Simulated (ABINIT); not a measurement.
# RuRh (P1) in ABINIT: convergence with pawecutdg

Aim: find how far pawecutdg must go before the results for RuRh settle, at PBE. This setting moves, with any that are tied to it; all else stays.

All numbers are computed with ABINIT 10.8.3 (patched build); they aren't measurements. Logs are shortened: lines on timing, memory, paths and dates and some standing lists are left out, and cuts for length are marked. The log counts tension as positive stress, the text compression.

## 1. The cell of the first run

The typed cell holds 2 atoms: a = 2.709 Å, b = 2.709 Å, c = 4.298 Å, α = 90.00°, β = 90.00°, γ = 120.00°.

The cell comes from a database or a generator and needn't be the stable form of this composition.

The cell isn't the ideal one: atoms moved at random, drawn with an rms of 0.05 Å.

## 2. With pawecutdg 16.5

run.abi

```
# Pseudopotentials
pp_dirpath "./"
pseudos "Rh.GGA_PBE-JTH.xml, Ru.GGA_PBE-JTH.xml"

# Structure
acell 3*1.0
rprim
     5.1200523478     0.0000000000     0.0000000000
    -2.5600261740     4.4340954020     0.0000000000
     0.0000000000     0.0000000000     8.1227384918
ntypat 2
znucl 45 44
natom 2
typat 1 2
xred
     0.6455620000     0.3491140000    -0.0047770000
     0.0049110000    -0.0011170000     0.5003260000
chkprim 0
chksymtnons 0
tolsym 1.0e-6

# Plane-wave basis
ecut 16.0
pawecutdg 16.5
pawxcdev 0

# k points
kptopt 1
ngkpt 9 9 5
nshiftk 1
shiftk 0.0 0.0 0.0

# Exchange and correlation
ixc 11

# Bands and occupations
nband 21
occopt 7
tsmear 0.00183747

# SCF cycle
nstep 100
tolvrs 1.0e-9

# Output
iomode 3
prtwf 0
prtden 0
prteig 0
prtebands 0
```

Potentials or basis: JTH PAW PBE v2.0.

Launch:

```sh
$ abinit run.abi > log 2>&1
```

Wall time 2.5 min (1 thread of Arm Neoverse N1, shared host); peak memory 0.15 GiB.

The run converged. Its results:

* Free energy: -5635.7164 eV
* Pressure: 5.5 GPa
* Largest force: 0.611 eV/Å
* Band gap on the k mesh: none (metal or under the smearing width)
* Valence electrons inside the program's atomic spheres: Rh 14.89; Ru 13.65

## 3. With pawecutdg 19.2

Edit run.abi of step 2 so:

```diff
@@ -23,3 +23,3 @@
 ecut 16.0
-pawecutdg 16.5
+pawecutdg 19.2
 pawxcdev 0
```

Potentials or basis: JTH PAW PBE v2.0.

Launch:

```sh
$ abinit run.abi > log 2>&1
```

It took 2.7 min on 1 thread of Arm Neoverse N1, shared host; peak memory 0.15 GiB.

It converged, with:

* Free energy: -5635.7153 eV
* Pressure: 5.6 GPa
* Largest force: 0.598 eV/Å
* Band gap on the k mesh: none (metal or under the smearing width)
* Valence electrons inside the program's atomic spheres: Rh 14.91; Ru 13.69

## 4. With pawecutdg 24

Edit run.abi of step 3 so:

```diff
@@ -23,3 +23,3 @@
 ecut 16.0
-pawecutdg 19.2
+pawecutdg 24.0
 pawxcdev 0
```

Launch:

```sh
$ abinit run.abi > log 2>&1
```

It took 2.6 min on 1 thread of Arm Neoverse N1, shared host; peak memory 0.15 GiB.

The run converged. Its results:

```
Free energy                                           : -5635.7151 eV
Pressure                                              : 5.6 GPa
Largest force                                         : 0.599 eV/Å
Band gap on the k mesh                                : none (metal or under the smearing width)
Valence electrons inside the program's atomic spheres : Rh 14.91; Ru 13.69
```

## 5. With pawecutdg 28.8

Edit run.abi of step 4 so:

```diff
@@ -23,3 +23,3 @@
 ecut 16.0
-pawecutdg 24.0
+pawecutdg 28.8
 pawxcdev 0
```

Launch:

```sh
$ abinit run.abi > log 2>&1
```

Run time: 2.7 min. Hardware: 1 thread of Arm Neoverse N1, shared host; peak memory 0.15 GiB.

Results (log left out):

* Free energy: -5635.7157 eV
* Pressure: 5.5 GPa
* Largest force: 0.612 eV/Å
* Band gap on the k mesh: none (metal or under the smearing width)
* Valence electrons inside the program's atomic spheres: Rh 14.90; Ru 13.69

## 6. With pawecutdg 35.2

Edit run.abi of step 5 so:

```diff
@@ -23,3 +23,3 @@
 ecut 16.0
-pawecutdg 28.8
+pawecutdg 35.2
 pawxcdev 0
```

Potentials or basis: JTH PAW PBE v2.0.

Launch:

```sh
$ abinit run.abi > log 2>&1
```

Run time: 2.7 min. Hardware: 1 thread of Arm Neoverse N1, shared host; peak memory 0.16 GiB.

Results (log left out):

| Item | Value |
| --- | --- |
| Free energy | -5635.7158 eV |
| Pressure | 5.5 GPa |
| Largest force | 0.614 eV/Å |
| Band gap on the k mesh | none (metal or under the smearing width) |
| Valence electrons inside the program's atomic spheres | Rh 14.91; Ru 13.68 |

## 7. With pawecutdg 43.2

Edit run.abi of step 6 so:

```diff
@@ -23,3 +23,3 @@
 ecut 16.0
-pawecutdg 35.2
+pawecutdg 43.2
 pawxcdev 0
```

Launch:

```sh
$ abinit run.abi > log 2>&1
```

It took 2.7 min on 1 thread of Arm Neoverse N1, shared host; peak memory 0.16 GiB.

It converged, with:

| Quantity | Value |
| --- | --- |
| Free energy | -5635.7157 eV |
| Pressure | 5.5 GPa |
| Largest force | 0.619 eV/Å |
| Band gap on the k mesh | none (metal or under the smearing width) |
| Valence electrons inside the program's atomic spheres | Rh 14.91; Ru 13.69 |

## 8. With pawecutdg 52.8

Edit run.abi of step 7 so:

```diff
@@ -23,3 +23,3 @@
 ecut 16.0
-pawecutdg 43.2
+pawecutdg 52.8
 pawxcdev 0
```

Potentials or basis: JTH PAW PBE v2.0.

Launch:

```sh
$ abinit run.abi > log 2>&1
```

run.abo:

```text
.Version 10.8.3 of ABINIT
 Symmetries : space group P1 (#  1); Bravais aP (primitive triclinic)
================================================================================
 Values of the parameters that define the memory need of the present run
     intxc =       0    ionmov =       0      iscf =      17    lmnmax =      18
     lnmax =       6     mgfft =      30  mpssoang =       3    mqgrid =    3001
     natom =       2  nloc_mem =       2    nspden =       1   nspinor =       1
    nsppol =       1      nsym =       1    n1xccc =       1    ntypat =       2
    occopt =       7   xclevel =       2
       mpw =         576          nfft =       12000          nkpt =         203
 PAW method is used; the additional fine FFT grid is defined by:
   mgfftf=        54    nfftf =     69984
================================================================================
================================================================================

--------------------------------------------------------------------------------
------------- Echo of variables that govern the present computation ------------
--------------------------------------------------------------------------------
 -outvars: echo values of preprocessed input variables --------
            acell      1.0000000000E+00  1.0000000000E+00  1.0000000000E+00 Bohr
              amu      1.02905500E+02  1.01070000E+02
          chkprim           0
      chksymtnons           0
             ecut      1.60000000E+01 Hartree
                       outvar_i_n : Printing only first  50 k-points.
              ixc          11
                       outvar_i_n : Printing only first  50 k-points.
         kptrlatt        9    0    0      0    9    0      0    0    5
          kptrlen      4.06136925E+01
            natom           2
            nband          21
            ngfft          20      20      30
          ngfftdg          36      36      54
             nkpt         203
            nstep         100
             nsym           1
           ntypat           2
                       prtocc : prtvol=0, do not print more k-points.
           occopt           7
        pawecutdg      5.28000000E+01 Hartree
         pawxcdev           0
           prtden           0
        prtebands           0
           prteig           0
            prtwf           0
            rprim      5.1200523478E+00  0.0000000000E+00  0.0000000000E+00
                      -2.5600261740E+00  4.4340954020E+00  0.0000000000E+00
                       0.0000000000E+00  0.0000000000E+00  8.1227384918E+00
          spgroup           1
           tolsym      1.00000000E-06
           tolvrs      1.00000000E-09
           tsmear      1.83747000E-03 Hartree
            typat      1  2
           useylm           1
                       outvars : Printing only first  50 k-points.
           xangst      1.2761480211E+00  8.1916885254E-01 -2.0533304400E-02
                       1.4819145448E-02 -2.6209536377E-03  2.1505853165E+00
            xcart      2.4115702560E+00  1.5480047822E+00 -3.8802321775E-02
                       2.8004126316E-02 -4.9528845640E-03  4.0640172586E+00
             xred      6.4556200000E-01  3.4911400000E-01 -4.7770000000E-03
                       4.9110000000E-03 -1.1170000000E-03  5.0032600000E-01
            znucl       45.00000   44.00000
[... 134 lines left out ...]
    1      -0.050526148085      0.046265414216     -0.039739379544
    2       0.050201130410     -0.046063268072      0.038520982476

 cartesian coordinates (angstrom) at end:
    1      1.27614802112246     0.81916885253952    -0.02053330439970
    2      0.01481914544784    -0.00262095363774     2.15058531653420

 cartesian forces (hartree/bohr) at end:
    1      0.00983654771989    -0.00473208616796     0.00481736314047
    2     -0.00983654771989     0.00473208616796    -0.00481736314047
 frms,max,avg= 6.8885726E-03 9.8365477E-03   3.174E-05 -4.470E-06  7.500E-05 h/b

 cartesian forces (eV/Angstrom) at end:
    1      0.50581562092940    -0.24333365439765     0.24771877263496
    2     -0.50581562092940     0.24333365439765    -0.24771877263496
 frms,max,avg= 3.5422465E-01 5.0581562E-01   1.632E-03 -2.298E-04  3.857E-03 e/A
 length scales=  1.000000000000  1.000000000000  1.000000000000 bohr
              =  0.529177210544  0.529177210544  0.529177210544 angstroms
 Fermi (or HOMO) energy (hartree) =   0.57463   Average Vxc (hartree)=  -0.48881
 Eigenvalues (hartree) for nkpt= 203  k points:
 kpt#   1, nband= 21, wtk=  0.00247, kpt=  0.0000  0.0000  0.0000 (reduced coord)
  -2.33311   -2.11633   -1.15824   -1.14211   -1.14059   -1.01266   -0.99892   -0.99759
   0.27236    0.33900    0.45869    0.45966    0.46738    0.49008    0.49102    0.49536
   0.51214    0.58383    0.60495    0.60866    0.91927
      occupation numbers for kpt#   1
   2.00000    2.00000    2.00000    2.00000    2.00000    2.00000    2.00000    2.00000
   2.00000    2.00000    2.00000    2.00000    2.00000    2.00000    2.00000    2.00000
   2.00000    0.00000    0.00000    0.00000    0.00000
 prteigrs : prtvol=0 or 1, do not print more k-points.

--- !EnergyTerms
iteration_state     : {dtset: 1, }
comment             : Components of total free energy in Hartree
kinetic             :  2.65274113407686E+01
hartree             :  3.26990334678108E+01
xc                  : -9.01576555966574E+00
Ewald energy        : -1.74061229628571E+02
psp_core            :  9.69512769915301E+00
local_psp           : -1.20138481583529E+02
PAW spherical_terms :  2.71853253042738E+01
internal            : -2.07108578959760E+02
'-kT*entropy'       : -1.45152538047265E-04
total_energy        : -2.07108724112298E+02
total_energy_eV     : -5.63571548673206E+03
...

--- !EnergyTermsDC
iteration_state     : {dtset: 1, }
comment             : '"Double-counting" decomposition of free energy'
band_energy         : -1.42308294673209E+01
Ewald energy        : -1.74061229628571E+02
psp_core            :  9.69512769915301E+00
xc_dc               : -2.99470409934690E+01
PAW spherical_terms :  1.43539129502596E+00
internal            : -2.07108581095182E+02
'-kT*entropy'       : -1.45152538047265E-04
total_energy_dc     : -2.07108726247720E+02
total_energy_dc_eV  : -5.63571554483985E+03
...

--- !EnergyTermsWithPAWCore
iteration_state     : {dtset: 1, }
comment             : 'Components of total free energy, including PAW core contributions'
Total energy        : -9.31546899114214E+03
Total energy DC     : -9.31546899327756E+03
Total energy (eV)   : -2.53486824780428E+05
Total energy DC (eV): -2.53486824838536E+05
...

 Cartesian components of stress tensor (hartree/bohr^3)
  sigma(1 1)= -1.11851486E-04  sigma(3 2)=  2.40811776E-06
  sigma(2 2)= -1.33161351E-04  sigma(3 1)= -7.93285533E-06
  sigma(3 3)= -3.13653741E-04  sigma(2 1)= -2.65517408E-05

-Cartesian components of stress tensor (GPa)         [Pressure=  5.4788E+00 GPa]
- sigma(1 1)= -3.29078432E+00  sigma(3 2)=  7.08492705E-02
- sigma(2 2)= -3.91774219E+00  sigma(3 1)= -2.33392662E-01
- sigma(3 3)= -9.22801165E+00  sigma(2 1)= -7.81179185E-01

== END DATASET(S) ==============================================================
================================================================================

 -outvars: echo values of variables after computation  --------
            acell      1.0000000000E+00  1.0000000000E+00  1.0000000000E+00 Bohr
           etotal     -2.0710872625E+02
            fcart      9.8365477199E-03 -4.7320861680E-03  4.8173631405E-03
                      -9.8365477199E-03  4.7320861680E-03 -4.8173631405E-03
            rprim      5.1200523478E+00  0.0000000000E+00  0.0000000000E+00
                      -2.5600261740E+00  4.4340954020E+00  0.0000000000E+00
                       0.0000000000E+00  0.0000000000E+00  8.1227384918E+00
           strten     -1.1185148571E-04 -1.3316135055E-04 -3.1365374064E-04
                       2.4081177575E-06 -7.9328553346E-06 -2.6551740804E-05
           xangst      1.2761480211E+00  8.1916885254E-01 -2.0533304400E-02
                       1.4819145448E-02 -2.6209536377E-03  2.1505853165E+00
             xred      6.4556200000E-01  3.4911400000E-01 -4.7770000000E-03
                       4.9110000000E-03 -1.1170000000E-03  5.0032600000E-01
 Calculation completed.
```

Run time: 2.7 min. Hardware: 1 thread of Arm Neoverse N1, shared host; peak memory 0.17 GiB.

Results:

| Quantity | Value |
| --- | --- |
| Free energy | -5635.7155 eV |
| Pressure | 5.5 GPa |
| Largest force | 0.614 eV/Å |
| Band gap on the k mesh | none (metal or under the smearing width) |
| Valence electrons inside the program's atomic spheres | Rh 14.91; Ru 13.69 |

## 9. Result

| pawecutdg | energy less the tightest run, at zero smearing (meV/atom) | pressure (GPa) | largest force (eV/Å) | SCF cycles | CPU time (s) | peak memory (GiB) |
| --- | --- | --- | --- | --- | --- | --- |
| 16.5 | -0.45 | 5.49 | 0.611 | 16 | 150 | 0.15 |
| 19.2 | 0.14 | 5.63 | 0.598 | 17 | 160 | 0.15 |
| 24 | 0.23 | 5.63 | 0.599 | 16 | 150 | 0.15 |
| 28.8 | -0.06 | 5.52 | 0.612 | 17 | 160 | 0.15 |
| 35.2 | -0.13 | 5.52 | 0.614 | 17 | 160 | 0.16 |
| 43.2 | -0.07 | 5.50 | 0.619 | 17 | 160 | 0.16 |
| 52.8 | 0.00 | 5.48 | 0.614 | 17 | 160 | 0.17 |

Against the tightest run, the energy stays within 1 meV/atom from 16.5 on; the pressure stays within 0.1 GPa from 28.8 on. Not settled before the last step: the largest force (to 0.005 eV/Å). The tightest run that finished is the yardstick and may itself not be fully converged.
